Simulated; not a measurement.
# CH6FInOSi: single points with varied inputs

How do the results and run time of CH6FInOSi respond when the settings are drawn wide?

Method: the settings change from run to run; program: unnamed code, Gaussian basis.

## 1. The geometry

The geometry comes from an earlier relaxation with PBE0-D4 in a triple-zeta def2 set; it is a stationary point, not always the lowest conformer. In takes a core potential in def2 sets; no spin-orbit term is included.

SMILES `[CH3][In]([F])[O][SiH3]`, 11 atoms, charge 0, spin multiplicity 1.

Atoms are counted from 1 here; the program's logs count them from 0.

Bond lengths: C1–In2 2.119 Å, C1–H6 1.089 Å, C1–H7 1.088 Å, C1–H8 1.090 Å, In2–F3 1.946 Å, In2–O4 1.970 Å, O4–Si5 1.625 Å, Si5–H9 1.489 Å, Si5–H10 1.489 Å, Si5–H11 1.497 Å. Angles: In2–C1–H6 109.4°, In2–C1–H7 109.1°, In2–C1–H8 108.7°, H6–C1–H7 110.5°, H6–C1–H8 109.5°, H7–C1–H8 109.6°, C1–In2–F3 123.8°, C1–In2–O4 130.3°, F3–In2–O4 106.0°, In2–O4–Si5 137.9°, O4–Si5–H9 110.7°, O4–Si5–H10 110.7°, O4–Si5–H11 111.3°, H9–Si5–H10 108.7°, H9–Si5–H11 107.7°, H10–Si5–H11 107.7°.

As a file:

```mol
CH6FInOSi
  3D, bonds by distance, orders not assigned

 11 10  0  0  0  0  0  0  0  0999 V2000
   -1.4440   -1.0087    1.4628 C   0  0
    0.5801   -0.6964    0.9177 In  0  0
    2.0892   -1.4728    1.8699 F   0  0
    1.3538    0.3637   -0.5519 O   0  0
    0.8257    1.2730   -1.7907 Si  0  0
   -2.0676   -0.9802    0.5710 H   0  0
   -1.5339   -1.9721    1.9612 H   0  0
   -1.7490   -0.2152    2.1446 H   0  0
    1.2956    2.6786   -1.6499 H   0  0
    1.3201    0.7331   -3.0867 H   0  0
   -0.6701    1.2970   -1.8480 H   0  0
  1  2  8  0
  2  3  8  0
  2  4  8  0
  4  5  8  0
  1  6  8  0
  1  7  8  0
  1  8  8  0
  5  9  8  0
  5 10  8  0
  5 11  8  0
M  END
```

## 2. B97M-V/def2-mTZVPP

Options: atoms shaken by 0.03 Å, finite nuclei.

The input, in.yaml:

```yaml
crystal:
  periodic: [false, false, false]
  atoms:
    - {symbol: C, position_ang: [-1.474667, -0.995571, 1.510832]}
    - {symbol: In, position_ang: [0.526326, -0.631139, 0.891727]}
    - {symbol: F, position_ang: [2.086813, -1.455923, 1.806228]}
    - {symbol: O, position_ang: [1.388665, 0.340180, -0.624660]}
    - {symbol: Si, position_ang: [0.835624, 1.235503, -1.782383]}
    - {symbol: H, position_ang: [-2.057344, -0.931203, 0.534562]}
    - {symbol: H, position_ang: [-1.548726, -1.931696, 1.989040]}
    - {symbol: H, position_ang: [-1.760462, -0.251737, 2.117931]}
    - {symbol: H, position_ang: [1.320736, 2.660862, -1.679652]}
    - {symbol: H, position_ang: [1.335329, 0.803643, -3.118008]}
    - {symbol: H, position_ang: [-0.667595, 1.312808, -1.856667]}
basis:
  gaussian: {orbitals: def2-mTZVPP, nuclear_model: gaussian}
hamiltonian: {xc: {name: B97M-V}}
output: {forces: true}
```

Command:

```bash
dft run in.yaml --threads 2 --pin off --events-out ev --progress --plain --max-ram 32768MiB --backend cpu
```

Output, cut to the lines that bear on the results:

```text
Functional definition: B97M-V
  name "B97M-V"
  cite "Mardirossian & Head-Gordon, J. Chem. Phys. 142, 074111 (2015) doi:10.1063/1.4907719"
  cite "Becke, J. Chem. Phys. 107, 8554 (1997) doi:10.1063/1.475007"
  cite "Vydrov & Van Voorhis, J. Chem. Phys. 133, 244103 (2010) doi:10.1063/1.3521275"
  # Of w^i u^j: cxij and so on, Table III.
[...]
  gx(w, u) = cx00 + cx01*u + cx02*u^2 + (cx10 + cx11*u)*w
  gss(w, u) = css00 + css02*u^2 + css10*w + (css32*w^3 + css42*w^4)*u^2
  gos(w, u) = cos00 + cos01*u + cos03*u^3 + cos10*w + cos32*w^3*u^2
[...]
      + integral(e_c_pw_mod_opposite_spin*gos(b97_w_opposite, b97_u_opposite)) + vv10(b, c)
1443 factors; their error is unknown
[...]
mean field -18951.09155661 eV, -696.4397691943 hartree, gradient 1.0e-5 eV, S^2 0.000000; 0 other end points of the search recorded, 0 dependent functions left out
[...]
reference -18951.09165797 eV, -696.4397729190 hartree; 32, 32 occupied and 128, 128 virtual orbitals, 1443 factors
Total energy: -18951.09165797 eV, -696.4397729190 hartree
Atom 0 at    -1.474667    -0.995571     1.510832 Å, force     0.352003    -1.251879    -4.123719 eV/Å
Atom 1 at     0.526326    -0.631139     0.891727 Å, force     0.898142    -0.340997     0.251437 eV/Å
Atom 2 at     2.086813    -1.455923     1.806228 Å, force    -0.371448     0.190445    -0.172480 eV/Å
Atom 3 at     1.388665     0.340180    -0.624660 Å, force     0.426582    -1.357091     1.783110 eV/Å
Atom 4 at     0.835624     1.235503    -1.782383 Å, force    -0.474089     2.014269    -2.105515 eV/Å
Atom 5 at    -2.057344    -0.931203     0.534562 Å, force     0.538326    -0.322791     1.509788 eV/Å
Atom 6 at    -1.548726    -1.931696     1.989040 Å, force    -0.112570    -1.029786     0.304897 eV/Å
Atom 7 at    -1.760462    -0.251737     2.117931 Å, force    -1.125777     2.708623     2.222708 eV/Å
Atom 8 at     1.320736     2.660862    -1.679652 Å, force    -0.171894    -0.274656     0.145791 eV/Å
Atom 9 at     1.335329     0.803643    -3.118008 Å, force    -0.122261    -0.186770     0.069189 eV/Å
Atom 10 at    -0.667595     1.312808    -1.856667 Å, force     0.162988    -0.149368     0.114792 eV/Å
Dipole moment:    -0.912185    -0.076452     0.240064 e Å
```

It took 17 s on 2 threads, shared host.

Largest force 4.324 eV/Å, dipole 4.55 D.

## 3. B3LYP/def2-mTZVP

This run has D3(BJ) dispersion.

The input, in.yaml:

```yaml
crystal:
  periodic: [false, false, false]
  atoms:
    - {symbol: C, position_ang: [-1.443970, -1.008726, 1.462805]}
    - {symbol: In, position_ang: [0.580060, -0.696379, 0.917705]}
    - {symbol: F, position_ang: [2.089201, -1.472801, 1.869870]}
    - {symbol: O, position_ang: [1.353846, 0.363678, -0.551868]}
    - {symbol: Si, position_ang: [0.825704, 1.273025, -1.790668]}
    - {symbol: H, position_ang: [-2.067615, -0.980212, 0.570979]}
    - {symbol: H, position_ang: [-1.533855, -1.972099, 1.961169]}
    - {symbol: H, position_ang: [-1.749022, -0.215156, 2.144587]}
    - {symbol: H, position_ang: [1.295619, 2.678635, -1.649891]}
    - {symbol: H, position_ang: [1.320145, 0.733085, -3.086708]}
    - {symbol: H, position_ang: [-0.670112, 1.296950, -1.847970]}
basis:
  gaussian: {orbitals: def2-mTZVP}
hamiltonian: {xc: {name: B3LYP}, dispersion: d3bj}
output: {forces: true}
```

The command is unchanged.

Output, cut to the lines that bear on the results:

```text
Functional definition: B3LYP
  name "B3LYP"
  cite "Stephens, Devlin, Chabalowski & Frisch, J. Phys. Chem. 98, 11623 (1994) doi:10.1021/j100096a001"
  cite "Becke, Phys. Rev. A 38, 3098 (1988) doi:10.1103/PhysRevA.38.3098"
  cite "Lee, Yang & Parr, Phys. Rev. B 37, 785 (1988) doi:10.1103/PhysRevB.37.785"
  cite "Vosko, Wilk & Nusair, Can. J. Phys. 58, 1200 (1980) doi:10.1139/p80-159"
[...]
1367 factors; integrals over basis functions are off by at most 1.0e-3 eV
[...]
mean field -18957.27719892 eV, -696.6670873565 hartree, gradient 9.2e-6 eV, S^2 0.000000; 0 other end points of the search recorded, 0 dependent functions left out
[...]
reference -18957.27753632 eV, -696.6670997557 hartree; 32, 32 occupied and 106, 106 virtual orbitals, 1367 factors
Total energy: -18957.65230018 eV, -696.6808720735 hartree
Atom 0 at    -1.443970    -1.008726     1.462805 Å, force    -0.315408    -0.042054     0.085903 eV/Å
Atom 1 at     0.580060    -0.696379     0.917705 Å, force    -0.314699     0.027277    -0.022952 eV/Å
Atom 2 at     2.089201    -1.472801     1.869870 Å, force     0.511542    -0.271301     0.336263 eV/Å
Atom 3 at     1.353846     0.363678    -0.551868 Å, force     0.307213     0.040151    -0.064369 eV/Å
Atom 4 at     0.825704     1.273025    -1.790668 Å, force    -0.124229     0.279489    -0.379470 eV/Å
Atom 5 at    -2.067615    -0.980212     0.570979 Å, force    -0.002816    -0.010888     0.062642 eV/Å
Atom 6 at    -1.533855    -1.972099     1.961169 Å, force    -0.038780     0.047211    -0.020134 eV/Å
Atom 7 at    -1.749022    -0.215156     2.144587 Å, force    -0.025970    -0.051354    -0.023438 eV/Å
Atom 8 at     1.295619     2.678635    -1.649891 Å, force    -0.024731    -0.051427    -0.016376 eV/Å
Atom 9 at     1.320145     0.733085    -3.086708 Å, force    -0.024872     0.030212     0.044343 eV/Å
Atom 10 at    -0.670112     1.296950    -1.847970 Å, force     0.052752     0.002685    -0.002412 eV/Å
Dipole moment:    -0.855902    -0.032366     0.101911 e Å
```

Run time: 7 s. Hardware: 2 threads, shared host.

Largest force 0.670 eV/Å, dipole 4.14 D.

## 4. r2SCAN50/x2c-TZVPPall

Options: charge +1, multiplicity 2, D3(BJ) dispersion, relativity set to scalar, high accuracy.

in.yaml: that of step 3 with these lines changed.

```diff
@@ -15,4 +15,7 @@
 basis:
-  gaussian: {orbitals: def2-mTZVP}
-hamiltonian: {xc: {name: B3LYP}, dispersion: d3bj}
+  gaussian: {orbitals: x2c-TZVPPall}
+total_charge: 1
+magnetization: {spin_polarized: true, initial_magnetization: 1}
+hamiltonian: {xc: {name: r2SCAN50}, dispersion: d3bj, pseudopotentials: {relativity: scalar}}
+accuracy: high
 output: {forces: true}
```

Launched as before.

Output, cut to the lines that bear on the results:

```text
Warning: the engine holds no damping parameters fitted to this dispersion correction and functional, so the run takes those fitted to r2scan50 beside the three-body term, which d3bj leaves out (hamiltonian.dispersion, under Limitations)
Functional definition: r2SCAN50
  name "r2SCAN50"
  cite "Bursch, Neugebauer, Ehlert & Grimme, J. Chem. Phys. 156, 134105 (2022) doi:10.1063/5.0086040"
  cite "Furness, Kaplan, Ning, Perdew & Sun, J. Phys. Chem. Lett. 11, 8208 (2020) doi:10.1021/acs.jpclett.0c02405"
  cite "Furness, Kaplan, Ning, Perdew & Sun, J. Phys. Chem. Lett. 11, 9248 (2020) doi:10.1021/acs.jpclett.0c03077"
  parent r2scan
[...]
4980 factors; integrals over basis functions are off by at most 8.8e-8 eV
[...]
mean field -173817.32992727 eV, -6387.6690572094 hartree, gradient 4.4e-8 eV, S^2 0.782479; 4 other end points of the search recorded, 0 dependent functions left out
[...]
Relativity: scalar
Atom 0 at    -1.443970    -1.008726     1.462805 Å, force    -1.054656     0.229054    -0.163690 eV/Å
Atom 1 at     0.580060    -0.696379     0.917705 Å, force     0.790047    -1.907149     2.516316 eV/Å
Atom 2 at     2.089201    -1.472801     1.869870 Å, force    -0.971786     0.631194    -0.795169 eV/Å
Atom 3 at     1.353846     0.363678    -0.551868 Å, force    -0.276606     0.145286    -0.262514 eV/Å
Atom 4 at     0.825704     1.273025    -1.790668 Å, force     0.946294     1.931922    -2.332533 eV/Å
Atom 5 at    -2.067615    -0.980212     0.570979 Å, force     0.257795    -0.009758     0.225225 eV/Å
Atom 6 at    -1.533855    -1.972099     1.961169 Å, force     0.451283     0.169317    -0.202727 eV/Å
Atom 7 at    -1.749022    -0.215156     2.144587 Å, force     0.315793    -0.112194    -0.219461 eV/Å
Atom 8 at     1.295619     2.678635    -1.649891 Å, force    -0.212031    -0.449326     0.270681 eV/Å
Atom 9 at     1.320145     0.733085    -3.086708 Å, force    -0.205370    -0.202069     0.454530 eV/Å
Atom 10 at    -0.670112     1.296950    -1.847970 Å, force    -0.040763    -0.426277     0.509341 eV/Å
Dipole moment:    -1.010374     0.610827    -0.793089 e Å
```

Run time: 6.1 min. Hardware: 2 threads, shared host; peak memory 3.4 GiB.

Largest force 3.255 eV/Å, ⟨S²⟩ 0.782.

## 5. PBE0-DH/def2-TZVP

Options: charge -1, multiplicity 2.

in.yaml: that of step 4 with these lines changed.

```diff
@@ -15,7 +15,6 @@
 basis:
-  gaussian: {orbitals: x2c-TZVPPall}
-total_charge: 1
+  gaussian: {orbitals: def2-TZVP}
+total_charge: -1
 magnetization: {spin_polarized: true, initial_magnetization: 1}
-hamiltonian: {xc: {name: r2SCAN50}, dispersion: d3bj, pseudopotentials: {relativity: scalar}}
-accuracy: high
+hamiltonian: {xc: {name: PBE0-DH}}
 output: {forces: true}
```

Launched as before.

Output, cut to the lines that bear on the results:

```text
Functional definition: PBE0-DH
  name "PBE0-DH"
  cite "Brémond & Adamo, J. Chem. Phys. 135, 024106 (2011) doi:10.1063/1.3604569"
  cite "Perdew, Burke & Ernzerhof, Phys. Rev. Lett. 77, 3865 (1996) doi:10.1103/PhysRevLett.77.3865"
[...]
1605 factors; integrals over basis functions are off by at most 1.3e-3 eV
[...]
mean field -18938.62458954 eV, -695.9816166049 hartree, gradient 1.3e-6 eV, S^2 0.755447; 3 other end points of the search recorded, 0 dependent functions left out
12 core orbitals not correlated: weight in the atoms' cores, before any rotation towards them, 1.000 or more for the frozen orbitals, at most 0.000 for the correlated occupied ones
reference -18938.62462697 eV, -695.9816179804 hartree; 21, 20 occupied and 183, 184 virtual orbitals, 1605 factors
second order -36.23361801 eV of doubles, -0.00000000 eV of singles
[...]
Atom 1 at     0.580060    -0.696379     0.917705 Å, force    -0.213374     0.756151     0.892456 eV/Å
Atom 2 at     2.089201    -1.472801     1.869870 Å, force     1.096122    -0.929977     0.656532 eV/Å
Atom 3 at     1.353846     0.363678    -0.551868 Å, force     0.492609     1.189689    -2.177926 eV/Å
Atom 4 at     0.825704     1.273025    -1.790668 Å, force     0.283699    -0.758204     1.082518 eV/Å
Atom 5 at    -2.067615    -0.980212     0.570979 Å, force    -0.219587    -0.033352    -0.081455 eV/Å
Atom 6 at    -1.533855    -1.972099     1.961169 Å, force    -0.188097    -0.169167     0.101473 eV/Å
Atom 7 at    -1.749022    -0.215156     2.144587 Å, force     0.087150     0.105871     0.034004 eV/Å
Atom 8 at     1.295619     2.678635    -1.649891 Å, force    -0.044087     0.132853    -0.212190 eV/Å
Atom 9 at     1.320145     0.733085    -3.086708 Å, force    -0.047091     0.149980    -0.221819 eV/Å
Atom 10 at    -0.670112     1.296950    -1.847970 Å, force    -0.002550     0.138410    -0.204064 eV/Å
Dipole moment:    -0.390426    -0.147266    -0.231454 e Å
```

Wall time 2.1 min (2 threads, shared host); peak memory 1.2 GiB.

Largest force 2.530 eV/Å, ⟨S²⟩ 0.755.

[end of part 1 of 2]
